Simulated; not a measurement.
**CH₈ClInSiSn: a spread of methods and bases**

Aim: run CH₈ClInSiSn under a spread of inputs, and see what each costs and gives.

Method: the settings change from run to run; program: unnamed code, Gaussian basis.

### Step 1. The relaxed structure

The geometry comes from an earlier relaxation with PBE0-D4 in a triple-zeta def2 set; it is a stationary point, not always the lowest conformer. Sn, In take a core potential in def2 sets; no spin-orbit term is included.

SMILES `[CH3][SnH2][SiH2][InH][Cl]`, 13 atoms, charge 0, spin multiplicity 1.

Atoms are counted from 1 here; the program's logs count them from 0.

Bond lengths: C1–Sn2 2.138 Å, C1–H6 1.090 Å, C1–H7 1.090 Å, C1–H8 1.090 Å, Sn2–Si3 2.570 Å, Sn2–H9 1.713 Å, Sn2–H10 1.713 Å, Si3–In4 2.549 Å, Si3–H11 1.491 Å, Si3–H12 1.490 Å, In4–Cl5 2.369 Å, In4–H13 1.714 Å. Angles: Sn2–C1–H6 109.1°, Sn2–C1–H7 109.7°, Sn2–C1–H8 109.7°, H6–C1–H7 109.7°, H6–C1–H8 109.4°, H7–C1–H8 109.3°, C1–Sn2–Si3 109.8°, C1–Sn2–H9 110.7°, C1–Sn2–H10 110.4°, Si3–Sn2–H9 109.8°, Si3–Sn2–H10 108.2°, H9–Sn2–H10 107.9°, Sn2–Si3–In4 108.5°, Sn2–Si3–H11 109.9°, Sn2–Si3–H12 112.9°, In4–Si3–H11 106.5°, In4–Si3–H12 111.0°, H11–Si3–H12 107.8° and more.

### Step 2. B3LYP5/ANO-RCC-VTZP

This run has unrestricted orbitals.

Contents of in.yaml:

```yaml
crystal:
  periodic: [false, false, false]
  atoms:
    - {symbol: C, position_ang: [-0.530789, -0.265268, 2.142523]}
    - {symbol: Sn, position_ang: [1.197591, -0.269174, 0.884255]}
    - {symbol: Si, position_ang: [0.506961, -0.766692, -1.540854]}
    - {symbol: In, position_ang: [-0.869281, 1.196627, -2.407399]}
    - {symbol: Cl, position_ang: [-2.358818, 1.861617, -0.689414]}
    - {symbol: H, position_ang: [-1.258450, 0.441960, 1.745590]}
    - {symbol: H, position_ang: [-0.248168, 0.026242, 3.154008]}
    - {symbol: H, position_ang: [-0.970852, -1.261919, 2.165572]}
    - {symbol: H, position_ang: [2.332224, -1.437354, 1.415653]}
    - {symbol: H, position_ang: [1.963907, 1.262416, 0.919167]}
    - {symbol: H, position_ang: [-0.386374, -1.960262, -1.579848]}
    - {symbol: H, position_ang: [1.670101, -1.038419, -2.430859]}
    - {symbol: H, position_ang: [-1.048041, 2.210217, -3.778394]}
basis:
  gaussian: {orbitals: ANO-RCC-VTZP}
magnetization: {spin_polarized: true, initial_magnetization: 0}
hamiltonian: {xc: {name: B3LYP5}}
output: {forces: true}
```

Command:

```bash
dft run in.yaml --threads 2 --pin off --events-out ev --progress --plain --max-ram 22528MiB --backend cuda --devices 0, --max-vram 18GiB
```

The log of the run, shortened:

```text
Functional definition: B3LYP5
  name "B3LYP5"
  cite "Stephens, Devlin, Chabalowski & Frisch, J. Phys. Chem. 98, 11623 (1994) doi:10.1021/j100096a001"
  cite "Becke, Phys. Rev. A 38, 3098 (1988) doi:10.1103/PhysRevA.38.3098"
  cite "Lee, Yang & Parr, Phys. Rev. B 37, 785 (1988) doi:10.1103/PhysRevB.37.785"
  cite "Vosko, Wilk & Nusair, Can. J. Phys. 58, 1200 (1980) doi:10.1139/p80-159"
[...]
2908 factors; their error is unknown
[...]
mean field -349715.24136562 eV, -12851.7980746823 hartree, gradient 1.3e-5 eV, S^2 0.000000; 0 other end points of the search recorded, 0 dependent functions left out
[...]
reference -349715.24178449 eV, -12851.7980900754 hartree; 72, 72 occupied and 274, 274 virtual orbitals, 2908 factors
Total energy: -349715.24178449 eV, -12851.7980900754 hartree
Relativity: scalar
Atom 0 at    -0.530789    -0.265268     2.142523 Å, force    -0.286385     0.011515     0.227728 eV/Å
Atom 1 at     1.197591    -0.269174     0.884255 Å, force     0.232554    -0.008168    -0.017751 eV/Å
Atom 2 at     0.506961    -0.766692    -1.540854 Å, force     0.074102    -0.243252    -0.155914 eV/Å
Atom 3 at    -0.869281     1.196627    -2.407399 Å, force     0.120690    -0.007408    -0.295076 eV/Å
Atom 4 at    -2.358818     1.861617    -0.689414 Å, force    -0.262345     0.136249     0.230431 eV/Å
Atom 5 at    -1.258450     0.441960     1.745590 Å, force     0.049903    -0.060765     0.056294 eV/Å
Atom 6 at    -0.248168     0.026242     3.154008 Å, force    -0.033600    -0.020661    -0.054048 eV/Å
Atom 7 at    -0.970852    -1.261919     2.165572 Å, force     0.017994     0.062636     0.014331 eV/Å
Atom 8 at     2.332224    -1.437354     1.415653 Å, force     0.067197    -0.060226     0.039002 eV/Å
Atom 9 at     1.963907     1.262416     0.919167 Å, force     0.047615     0.080557     0.012426 eV/Å
Atom 10 at    -0.386374    -1.960262    -1.579848 Å, force     0.045520     0.041285    -0.013324 eV/Å
Atom 11 at     1.670101    -1.038419    -2.430859 Å, force    -0.054781     0.001664     0.026132 eV/Å
Atom 12 at    -1.048041     2.210217    -3.778394 Å, force    -0.018464     0.066575    -0.070232 eV/Å
Dipole moment:     0.344779    -0.290234    -0.219720 e Å
```

It took 12 s on 1 × H100 (card shared with other runs) with 2 threads of AMD EPYC 7R13, shared host; peak host memory 1.6 GiB.

Largest force 0.375 eV/Å, dipole 2.41 D, ⟨S²⟩ 0.000.

### Step 3. RPBE/STO-3G

Options: a grid of angular degree 23, a point charge of -1.00 e beside it, D3(BJ) dispersion.

in.yaml: that of step 2 with these lines changed.

```diff
@@ -17,5 +17,4 @@
 basis:
-  gaussian: {orbitals: ANO-RCC-VTZP}
-magnetization: {spin_polarized: true, initial_magnetization: 0}
-hamiltonian: {xc: {name: B3LYP5}}
+  gaussian: {orbitals: STO-3G, final_grid: {core_spheres: 8, valence_spheres: 7, degree: 23}, point_charges: [{charge: -1.00, position_ang: [5.970, 0.567, 0.978]}]}
+hamiltonian: {xc: {name: RPBE}, dispersion: d3bj}
 output: {forces: true}
```

Command:

```bash
dft run in.yaml --threads 2 --pin off --events-out ev --progress --plain --max-ram 22528MiB --backend cpu
```

The log of the run, shortened:

```text
Functional definition: RPBE
  name "RPBE"
  cite "Hammer, Hansen & Nørskov, Phys. Rev. B 59, 7413 (1999) doi:10.1103/PhysRevB.59.7413"
  cite "Perdew, Burke & Ernzerhof, Phys. Rev. Lett. 77, 3865 (1996) doi:10.1103/PhysRevLett.77.3865"
[...]
1103 factors; integrals over basis functions are off by at most 5.3e-5 eV
[...]
mean field -338333.98522379 eV, -12433.5446259624 hartree, gradient 1.1e-5 eV, S^2 0.000000; 0 other end points of the search recorded, 0 dependent functions left out
[...]
reference -338333.98524689 eV, -12433.5446268113 hartree; 72, 72 occupied and 13, 13 virtual orbitals, 1103 factors
Total energy: -338336.46600400 eV, -12433.6357929537 hartree
Atom 0 at    -0.530789    -0.265268     2.142523 Å, force     1.174077    -0.052732    -0.946527 eV/Å
Atom 1 at     1.197591    -0.269174     0.884255 Å, force     1.026547     0.064992    -0.333482 eV/Å
[...]
Atom 3 at    -0.869281     1.196627    -2.407399 Å, force     0.137698     0.280300    -0.472726 eV/Å
Atom 4 at    -2.358818     1.861617    -0.689414 Å, force     0.589554    -0.280802    -0.705424 eV/Å
Atom 5 at    -1.258450     0.441960     1.745590 Å, force    -0.504973     0.308204    -0.036418 eV/Å
Atom 6 at    -0.248168     0.026242     3.154008 Å, force    -0.037574     0.130472     0.486481 eV/Å
Atom 7 at    -0.970852    -1.261919     2.165572 Å, force    -0.354987    -0.383000     0.136906 eV/Å
Atom 8 at     2.332224    -1.437354     1.415653 Å, force    -0.819810     0.590454    -0.286941 eV/Å
Atom 9 at     1.963907     1.262416     0.919167 Å, force    -0.633403    -0.848733    -0.030831 eV/Å
Atom 10 at    -0.386374    -1.960262    -1.579848 Å, force     0.451299     0.424842    -0.054702 eV/Å
Atom 11 at     1.670101    -1.038419    -2.430859 Å, force    -0.560893     0.034147     0.366051 eV/Å
Atom 12 at    -1.048041     2.210217    -3.778394 Å, force     0.129820    -1.120197     1.638938 eV/Å
Dipole moment:     0.649132    -0.265680    -0.284933 e Å
```

Wall time 2 s (2 threads of AMD EPYC 7R13, shared host); peak memory 0.73 GiB.

Largest force 1.989 eV/Å, dipole 3.64 D.

### Step 4. SVWN5/def2-mTZVPP

This run has atoms shaken by 0.08 Å.

Contents of in.yaml:

```yaml
crystal:
  periodic: [false, false, false]
  atoms:
    - {symbol: C, position_ang: [-0.615325, -0.122585, 2.182439]}
    - {symbol: Sn, position_ang: [1.321544, -0.301843, 0.937385]}
    - {symbol: Si, position_ang: [0.442562, -0.731513, -1.520154]}
    - {symbol: In, position_ang: [-0.939085, 1.224121, -2.450127]}
    - {symbol: Cl, position_ang: [-2.354486, 1.935693, -0.542106]}
    - {symbol: H, position_ang: [-1.212177, 0.542508, 1.745921]}
    - {symbol: H, position_ang: [-0.254173, -0.026214, 2.940839]}
    - {symbol: H, position_ang: [-0.954667, -1.464666, 2.191453]}
    - {symbol: H, position_ang: [2.056936, -1.469657, 1.505794]}
    - {symbol: H, position_ang: [2.026300, 1.389611, 0.921839]}
    - {symbol: H, position_ang: [-0.490646, -2.046896, -1.612956]}
    - {symbol: H, position_ang: [1.507902, -1.104595, -2.413948]}
    - {symbol: H, position_ang: [-1.084581, 2.299933, -3.741789]}
basis:
  gaussian: {orbitals: def2-mTZVPP}
hamiltonian: {xc: {name: SVWN5}}
output: {forces: true}
```

The command is unchanged.

The log of the run, shortened:

```text
Functional definition: SVWN5
  name "SVWN5"
  cite "Dirac, Proc. Camb. Phil. Soc. 26, 376 (1930) doi:10.1017/S0305004100016108"
  cite "Slater, Phys. Rev. 81, 385 (1951) doi:10.1103/PhysRev.81.385"
  cite "Vosko, Wilk & Nusair, Can. J. Phys. 58, 1200 (1980) doi:10.1139/p80-159"
[...]
1895 factors; their error is unknown
[...]
mean field -32470.38373966 eV, -1193.2645932159 hartree, gradient 3.8e-5 eV, S^2 0.000000; 0 other end points of the search recorded, 0 dependent functions left out
[...]
reference -32470.38381388 eV, -1193.2645959435 hartree; 44, 44 occupied and 141, 141 virtual orbitals, 1895 factors
Total energy: -32470.38381388 eV, -1193.2645959435 hartree
Atom 0 at    -0.615325    -0.122585     2.182439 Å, force    -3.365040    -9.724278   -14.842765 eV/Å
Atom 1 at     1.321544    -0.301843     0.937385 Å, force    -3.881864     4.786742    -1.814646 eV/Å
[...]
Atom 3 at    -0.939085     1.224121    -2.450127 Å, force    -0.115024    -0.151927     1.286894 eV/Å
Atom 4 at    -2.354486     1.935693    -0.542106 Å, force     0.551166    -0.292275    -0.778355 eV/Å
Atom 5 at    -1.212177     0.542508     1.745921 Å, force    -3.004557     2.655922    -1.770042 eV/Å
Atom 6 at    -0.254173    -0.026214     2.940839 Å, force     7.021121     2.667542    16.366910 eV/Å
Atom 7 at    -0.954667    -1.464666     2.191453 Å, force     0.490270     4.253228    -0.285820 eV/Å
Atom 8 at     2.056936    -1.469657     1.505794 Å, force     2.507242    -3.364761     1.642335 eV/Å
Atom 9 at     2.026300     1.389611     0.921839 Å, force    -0.221911    -1.300020     0.044892 eV/Å
Atom 10 at    -0.490646    -2.046896    -1.612956 Å, force     0.704519     1.245930     0.257068 eV/Å
Atom 11 at     1.507902    -1.104595    -2.413948 Å, force     0.897669    -0.104789    -0.783314 eV/Å
Atom 12 at    -1.084581     2.299933    -3.741789 Å, force    -0.129385     0.159191    -0.235896 eV/Å
Dipole moment:     0.562680    -0.342494    -0.295822 e Å
```

Run time: 2.6 s. Hardware: 2 threads of AMD EPYC 7R13, shared host; peak memory 0.73 GiB.

Largest force 18.061 eV/Å, dipole 3.47 D.

### Step 5. PBE0-DH/def2-mTZVP

This run has finite nuclei, high accuracy.

Contents of in.yaml:

```yaml
crystal:
  periodic: [false, false, false]
  atoms:
    - {symbol: C, position_ang: [-0.530789, -0.265268, 2.142523]}
    - {symbol: Sn, position_ang: [1.197591, -0.269174, 0.884255]}
    - {symbol: Si, position_ang: [0.506961, -0.766692, -1.540854]}
    - {symbol: In, position_ang: [-0.869281, 1.196627, -2.407399]}
    - {symbol: Cl, position_ang: [-2.358818, 1.861617, -0.689414]}
    - {symbol: H, position_ang: [-1.258450, 0.441960, 1.745590]}
    - {symbol: H, position_ang: [-0.248168, 0.026242, 3.154008]}
    - {symbol: H, position_ang: [-0.970852, -1.261919, 2.165572]}
    - {symbol: H, position_ang: [2.332224, -1.437354, 1.415653]}
    - {symbol: H, position_ang: [1.963907, 1.262416, 0.919167]}
    - {symbol: H, position_ang: [-0.386374, -1.960262, -1.579848]}
    - {symbol: H, position_ang: [1.670101, -1.038419, -2.430859]}
    - {symbol: H, position_ang: [-1.048041, 2.210217, -3.778394]}
basis:
  gaussian: {orbitals: def2-mTZVP, nuclear_model: gaussian}
hamiltonian: {xc: {name: PBE0-DH}}
accuracy: high
```

The command is unchanged.

The log of the run, shortened:

```text
Functional definition: PBE0-DH
  name "PBE0-DH"
  cite "Brémond & Adamo, J. Chem. Phys. 135, 024106 (2011) doi:10.1063/1.3604569"
  cite "Perdew, Burke & Ernzerhof, Phys. Rev. Lett. 77, 3865 (1996) doi:10.1103/PhysRevLett.77.3865"
[...]
3445 factors; integrals over basis functions are off by at most 2.8e-8 eV
[...]
mean field -32556.81879941 eV, -1196.4410230739 hartree, gradient 2.3e-8 eV, S^2 0.000000; 0 other end points of the search recorded, 0 dependent functions left out
19 core orbitals not correlated: weight in the atoms' cores, before any rotation towards them, 1.000 or more for the frozen orbitals, at most 0.000 for the correlated occupied ones
reference -32556.81880269 eV, -1196.4410231947 hartree; 25, 25 occupied and 115, 115 virtual orbitals, 3445 factors
second order -21.05629238 eV of doubles, -0.00000000 eV of singles
Total energy: -32559.45083924 eV, -1196.5377487537 hartree
```

Wall time 18 s (2 threads of AMD EPYC 7R13, shared host); peak memory 0.99 GiB.

(Continued in part 2 of 2.)
